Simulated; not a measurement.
# Cu: what changed settings do

The task: vary one input for Cu at random, run each variation, and where one fails, undo its changes one group at a time.

Method: DFT PBE, scalar-relativistic, plane waves, PAW for the reference; the trials change it, as their inputs show.

14 further runs of the same task are left out: 4 that didn't finish, 10 set aside as unsound or not needed.

## Step 1: The system as given

Symmetry: P6_3/mmc, No. 194, hexagonal system. The conventional cell has a = 2.534 Å, b = 2.534 Å, c = 4.113 Å, α = 90.00°, β = 90.00°, γ = 120.00°. Cu (site symmetry -6m2) has 12 Cu at 2.52 to 2.53 Å as nearest neighbours.

Structure file:

```cif
data_structure
_symmetry_space_group_name_H-M 'P6_3/mmc'
_symmetry_Int_Tables_number 194
_cell_length_a 2.5341
_cell_length_b 2.5341
_cell_length_c 4.1126
_cell_angle_alpha 90.000
_cell_angle_beta 90.000
_cell_angle_gamma 120.000
_cell_volume 22.87
loop_
_atom_site_label
_atom_site_type_symbol
_atom_site_symmetry_multiplicity
_atom_site_Wyckoff_symbol
_atom_site_fract_x
_atom_site_fract_y
_atom_site_fract_z
_atom_site_occupancy
Cu1 Cu 2 c 0.33333 0.66667 0.25000 1
```

The structure comes from the Materials Project (structure only); it is used as listed.

## Step 2: The reference input

The input, input.yaml:

```yaml
crystal:
  lattice:
    - [2.5340966698, 0.0, 0.0]
    - [-1.2670483349, 2.1945920917, 0.0]
    - [0.0, 0.0, 4.112571]
  atoms:
    - { symbol: Cu, position: [0.33333333, 0.66666667, 0.25] }
    - { symbol: Cu, position: [0.66666667, 0.33333333, 0.75] }
basis:
  ecutwfc: 420
kpoints:
  mp_grid: { grid: [6, 6, 4] }
hamiltonian:
  xc: pbe
scf:
  occupations: { method: gaussian, width: 0.1 }
output:
  forces: true
  stress: true
  eigenvalues: true
```

Its results, from an earlier run: -6625.1249 eV/atom at zero smearing, pressure 7.62 GPa, largest force 0.000 eV/Å, no gap on the mesh, in 6 SCF cycles and 3 s.

The inputs are trials, many of them unsound on purpose. Their numbers show the effect of the settings and aren't properties of the material. Energies are extrapolated to zero smearing. Many trials also carry a cap on SCF cycles, which stays when other changes are undone.

## Step 3: Trial 1

The input, input.yaml:

```yaml
crystal:
  lattice:
    - [2.4802520229, 0.0039203262, -0.0265016088]
    - [-1.2367309094, 2.1843330713, -0.0907794316]
    - [-0.0430093094, -0.1949481789, 4.1169648421]
  atoms:
    - { symbol: Cu, position: [0.3333333333, 0.6666666667, 0.25] }
    - { symbol: Cu, position: [0.6666666667, 0.3333333333, 0.75] }
basis:
  ecutwfc: 180
  ecutrho_ratio: 10
kpoints:
  mp_grid: { grid: [6, 6, 4] }
hamiltonian:
  xc: pbe
scf:
  occupations: { method: gaussian, width: 0.1 }
output:
  forces: true
  stress: true
  eigenvalues: true
  dos: { projected: true }
```

Command:

```
$ dft run input.yaml --threads 1 --pin off --max-ram 1331MiB --backend cpu --events-out ev --progress --plain --runs-dir out
```

The log of the run (excerpt; [...] marks lines left out):

```text
Warning: basis.ecutwfc = 180 eV is below the records' recommended 420 eV, and the density's cutoff is lower with it unless basis.ecutrho_ratio is high enough to keep the records' density cutoff: compare with a run at a higher cutoff
Warning: RAYON_NUM_THREADS=1 ignored (pool sized by the plan → 1); use --threads N
[...]
Pseudopotentials: kind: paw
Pseudopotential: Cu, paw, valence charge 19, recommended cutoff 420 eV (normal), Cu.paw
Functional definition: PBE
[...]
Crystal: 2 atoms, lattice volume = 22.272 Å³
Basis set: ecut = 180 eV, 125 PW (Γ), exchange–correlation on 36×36×60 points (8 copies of the dense FFT grid, shifted against one another)
Bands: 23, of which v1, the nominal top of the filled ones, is band 19 counted from 1 (18 counted from 0)
Symmetry: 2 space group operations
Space group: P-1 (ITA 2), of the structure as read, at distance tolerance 2.8e-5 Å
k-points: 76 of 144
[...]
SCF iter   1: F=—  HF=-13201.895088 eV  |F-HF|=—  |Δ(HF+E_count)|=         —  Δρ=4.09e-1  dr2=1.50e1  ethr=1.77e-3  ⟨swp⟩=4.0  Hψ=5809  notcnv=0
[...]
SCF iter   8: F=-13188.526157 eV  HF=-13188.526157 eV  |F-HF|=5.24e-8  |Δ(HF+E_count)|=   1.50e-6  Δρ=2.59e-5  dr2=9.35e-8  ethr=2.63e-10  ⟨swp⟩=3.3  Hψ=6203  notcnv=0
[...]
SCF converged after 8 iterations
Free energy (F): -13188.526157 eV
[...]
E sigma→0 (E₀):  -13188.524077 eV
Entropy (-TS):   -0.004160 eV (-2.080 meV/atom)
Fermi energy:    17.040145 eV
[...]
--- Forces (eV/Å), atoms counted from 1 ---
  atom   1  Cu     0.13940905    -0.15948671     0.00539273
  atom   2  Cu    -0.13940905     0.15948671    -0.00539273
[...]
--- Stress (GPa, compression-positive) ---
       84.351589      -8.501768       0.936657
       -8.501768      68.411693      18.892258
        0.936656      18.892257      40.884771
  P = ⅓ Tr σ = 64.5494 GPa (645.494 kbar)
--- Band table (eV; the first three rows and the last of 76) ---
  k-point 0: bands = ["-100.6140", "-100.1416", "-58.2301", "-57.8834", "-57.8102", "-57.7309", "-57.2123", "-56.8606", "8.3517", "10.0125", "10.9972", "11.0075", "11.2091", "11.3431", "11.4049", "11.8293", "12.0183", "12.2581", "12.6028", "16.9857", "21.3080", "40.2094", "41.6502"]
[...]
```

Wall time 5.2 s (1 thread of an x86-64 CPU, shared host); peak memory 0.28 GiB.

The run converges in 8 SCF iterations on 76 irreducible k-points: energy 30.86 eV per atom above the reference, pressure 64.55 GPa, largest force 0.212 eV/Å, no gap on the mesh. It warns that the cutoff lies under the recommended one.

## Step 4: Trial 2

The input, input.yaml:

```yaml
crystal:
  lattice:
    - [2.5340966698, 0.0, 0.0]
    - [-1.2670483349, 2.1945920917, 0.0]
    - [0.0, 0.0, 4.112571]
  atoms:
    - { symbol: Cu, position: [0.3333333333, 0.6666666667, 0.25] }
    - { symbol: Cu, position: [0.6666666667, 0.3333333333, 0.75] }
  symmetry: { time_reversal: false }
basis:
  ecutwfc: 420
kpoints:
  mp_grid: { grid: [6, 6, 4] }
hamiltonian:
  xc: pw92
scf:
  occupations: { method: gaussian, width: 0.1 }
output:
  forces: true
  stress: true
  eigenvalues: true
```

Command:

```
$ dft run input.yaml --threads 1 --pin off --max-ram 1331MiB --backend cpu --events-out ev --progress --plain --runs-dir out
```

The log of the run:

```text
Error: inconsistent input (crystal.symmetry.time_reversal, crystal.symmetry.detect): time_reversal: false is refused where crystal.symmetry.detect is not typed false — with detection left on, false cannot take time reversal from the run: detection, or the section that takes its place, decides whether it is kept; type detect: false (a key that needs symmetry detection or time reversal refuses this as the deck is read) to solve every point of the mesh, or of kpoints.list, by itself, or drop time_reversal
```

It took 0.06 s on 1 thread, shared host; peak memory 0.06 GiB.

The program refuses the input.

## Step 5: Trial 2, with the symmetry keys set back

Edit input.yaml of step 4 so:

```diff
@@ -8,3 +8,2 @@
     - { symbol: Cu, position: [0.6666666667, 0.3333333333, 0.75] }
-  symmetry: { time_reversal: false }
 basis:
```

Command:

```
$ dft run input.yaml --threads 1 --pin off --max-ram 1331MiB --backend cpu --events-out ev --progress --plain --runs-dir out
```

The log of the run (excerpt; [...] marks lines left out):

```text
Warning: RAYON_NUM_THREADS=1 ignored (pool sized by the plan → 1); use --threads N
[...]
Pseudopotentials: kind: paw
Pseudopotential: Cu, paw, valence charge 19, recommended cutoff 420 eV (normal), Cu.paw
Functional definition: SPW92
[...]
Crystal: 2 atoms, lattice volume = 22.871 Å³
Basis set: ecut = 420 eV, 451 PW (Γ)
Bands: 23, of which v1, the nominal top of the filled ones, is band 19 counted from 1 (18 counted from 0)
Symmetry: 24 space group operations
Space group: P63/mmc (ITA 194), of the structure as read, at distance tolerance 2.8e-5 Å
k-points: 21 of 144
[...]
SCF iter   1: F=—  HF=-13111.355587 eV  |F-HF|=—  |Δ(HF+E_count)|=         —  Δρ=2.43e-2  dr2=6.06e-2  ethr=1.77e-3  ⟨swp⟩=4.8  Hψ=1780  notcnv=0
[...]
SCF iter   6: F=-13111.340313 eV  HF=-13111.340313 eV  |F-HF|=3.27e-11  |Δ(HF+E_count)|=  3.00e-10  Δρ=4.85e-7  dr2=2.43e-11  ethr=5.74e-12  ⟨swp⟩=2.7  Hψ=1537  notcnv=0
[...]
SCF converged after 6 iterations
Free energy (F): -13111.340313 eV
[...]
E sigma→0 (E₀):  -13111.335491 eV
Entropy (-TS):   -0.009644 eV (-4.822 meV/atom)
Fermi energy:    16.924348 eV
[...]
--- Forces (eV/Å), atoms counted from 1 ---
  atom   1  Cu    -0.00000000     0.00000000    -0.00000000
  atom   2  Cu    -0.00000000    -0.00000000     0.00000000
[...]
--- Stress (GPa, compression-positive) ---
       -6.922693      -0.000000       0.000000
        0.000000      -6.922693      -0.000000
        0.000000      -0.000000      -8.864889
  P = ⅓ Tr σ = -7.5701 GPa (-75.701 kbar)
--- Band table (eV; the first three rows and the last of 21) ---
  k-point 0: bands = ["-94.7875", "-94.7703", "-52.6644", "-52.5504", "-52.5504", "-52.5367", "-52.5309", "-52.5309", "7.3640", "11.7258", "13.9049", "13.9548", "13.9548", "14.1819", "14.1819", "14.4617", "14.4617", "15.2808", "15.2808", "15.9716", "20.9907", "38.6844", "38.8426"]
[...]
```

It took 2.9 s on 1 thread of an x86-64 CPU, shared host; peak memory 0.28 GiB.

The run converges in 6 SCF iterations on 21 irreducible k-points: pressure -7.57 GPa, no gap on the mesh.

## Step 6: Trial 3

The input, input.yaml:

```yaml
crystal:
  lattice:
    - [2.5340966698, 0.0, 0.0]
    - [-1.2670483349, 2.1945920917, 0.0]
    - [0.0, 0.0, 4.112571]
  atoms:
    - { symbol: Cu, position: [0.3333333333, 0.6666666667, 0.25] }
    - { symbol: Cu, position: [0.6666666667, 0.3333333333, 0.75] }
basis:
  ecutwfc: "26 Ry"
kpoints:
  mp_grid: { grid: [4, 4] }
  band_path: { path: [[0, 0, 0], [0.5, 0, 0], [0.5, 0.5, 0.5]], npoints: 8 }
hamiltonian:
  xc: pbe
scf:
  occupations: { method: methfessel_paxton, width: "0.005 Ry" }
  convergence: { dr2_threshold: "1e-10 eV" }
  max_iter: 94
output:
  forces: true
  stress: true
  eigenvalues: false
```

Command:

```
$ dft run input.yaml --threads 1 --pin off --max-ram 1331MiB --backend cpu --events-out ev --progress --plain --runs-dir out
```

The log of the run:

```text
Error: YAML parse error: error: line 12 column 14: invalid length 2, expected an array of length 3
  --> <input>:12:14
   |
10 |   ecutwfc: "26 Ry"
11 | kpoints:
12 |   mp_grid: { grid: [4, 4] }
   |              ^ invalid length 2, expected an array of length 3
13 |   band_path: { path: [[0, 0, 0], [0.5, 0, 0], [0.5, 0.5, 0.5]], npoints: 8 }
14 | hamiltonian:
   |
```

Run time: 0.04 s. Hardware: 1 thread, shared host; peak memory 0.06 GiB.

The program refuses the input.

## Step 7: Trial 3, with the k-points set back

Edit input.yaml of step 6 so:

```diff
@@ -11,3 +11,3 @@
 kpoints:
-  mp_grid: { grid: [4, 4] }
+  mp_grid: { grid: [6, 6, 4] }
   band_path: { path: [[0, 0, 0], [0.5, 0, 0], [0.5, 0.5, 0.5]], npoints: 8 }
```

Command:

```
$ dft run input.yaml --threads 1 --pin off --max-ram 1331MiB --backend cpu --events-out ev --progress --plain --runs-dir out
```

The log of the run (excerpt; [...] marks lines left out):

```text
Warning: basis.ecutwfc = 353.74802119784397 eV is below the records' recommended 420 eV, and the density's cutoff is lower with it unless basis.ecutrho_ratio is high enough to keep the records' density cutoff: compare with a run at a higher cutoff
settings of this run that can trade accuracy for cost: output.eigenvalues: false. Do not mix this run's numbers with those of runs without the same settings; the input reference describes each key
Warning: RAYON_NUM_THREADS=1 ignored (pool sized by the plan → 1); use --threads N
[...]
Pseudopotentials: kind: paw
Pseudopotential: Cu, paw, valence charge 19, recommended cutoff 420 eV (normal), Cu.paw
Functional definition: PBE
[...]
Crystal: 2 atoms, lattice volume = 22.871 Å³
Basis set: ecut = 353.74802119784397 eV, 337 PW (Γ), exchange–correlation on 32×32×54 points (8 copies of the dense FFT grid, shifted against one another)
Bands: 23, of which v1, the nominal top of the filled ones, is band 19 counted from 1 (18 counted from 0)
Symmetry: 24 space group operations
[...]
SCF iter   7: F=-13250.228858 eV  HF=-13250.228858 eV  |F-HF|=1.09e-11  |Δ(HF+E_count)|=  1.16e-10  S|Δr|=    0.00e0  Δρ=9.11e-8  dr2=8.59e-13  ethr=1.00e-12  ⟨swp⟩=4.0  Hψ=1657  notcnv=0
[...]
NSCF: frozen V_eff on 17 k-points
SCF converged after 7 iterations
Stability not checked: this state was not tested for a lower state beside it, because cold or Methfessel-Paxton smearing, or corrected tetrahedra, fill the levels in a way that the test cannot read (fill_not_monotonic; see scf.lower_state_search)
Free energy (F): -13250.228858 eV
[...]
E sigma→0 (E₀):  -13250.228239 eV
Entropy (-TS):   -0.002474 eV (-1.237 meV/atom)
Fermi energy:    17.351872 eV
[...]
--- Forces (eV/Å), atoms counted from 1 ---
  atom   1  Cu    -0.00000000     0.00000000    -0.00000000
  atom   2  Cu    -0.00000000    -0.00000000     0.00000000
[...]
--- Stress (GPa, compression-positive) ---
        8.348206      -0.000000       0.000000
       -0.000000       8.348206       0.000000
        0.000000       0.000000       6.599126
  P = ⅓ Tr σ = 7.7652 GPa (77.652 kbar)
settings of this run that can trade accuracy for cost: output.eigenvalues: false. Do not mix this run's numbers with those of runs without the same settings; the input reference describes each key
```

Run time: 3.9 s. Hardware: 1 thread of an x86-64 CPU, shared host; peak memory 0.27 GiB.

The run converges in 7 SCF iterations on 21 irreducible k-points: energy 10.7 meV per atom above the reference, pressure 7.77 GPa. It warns that the cutoff lies under the recommended one.

[end of part 1 of 2]
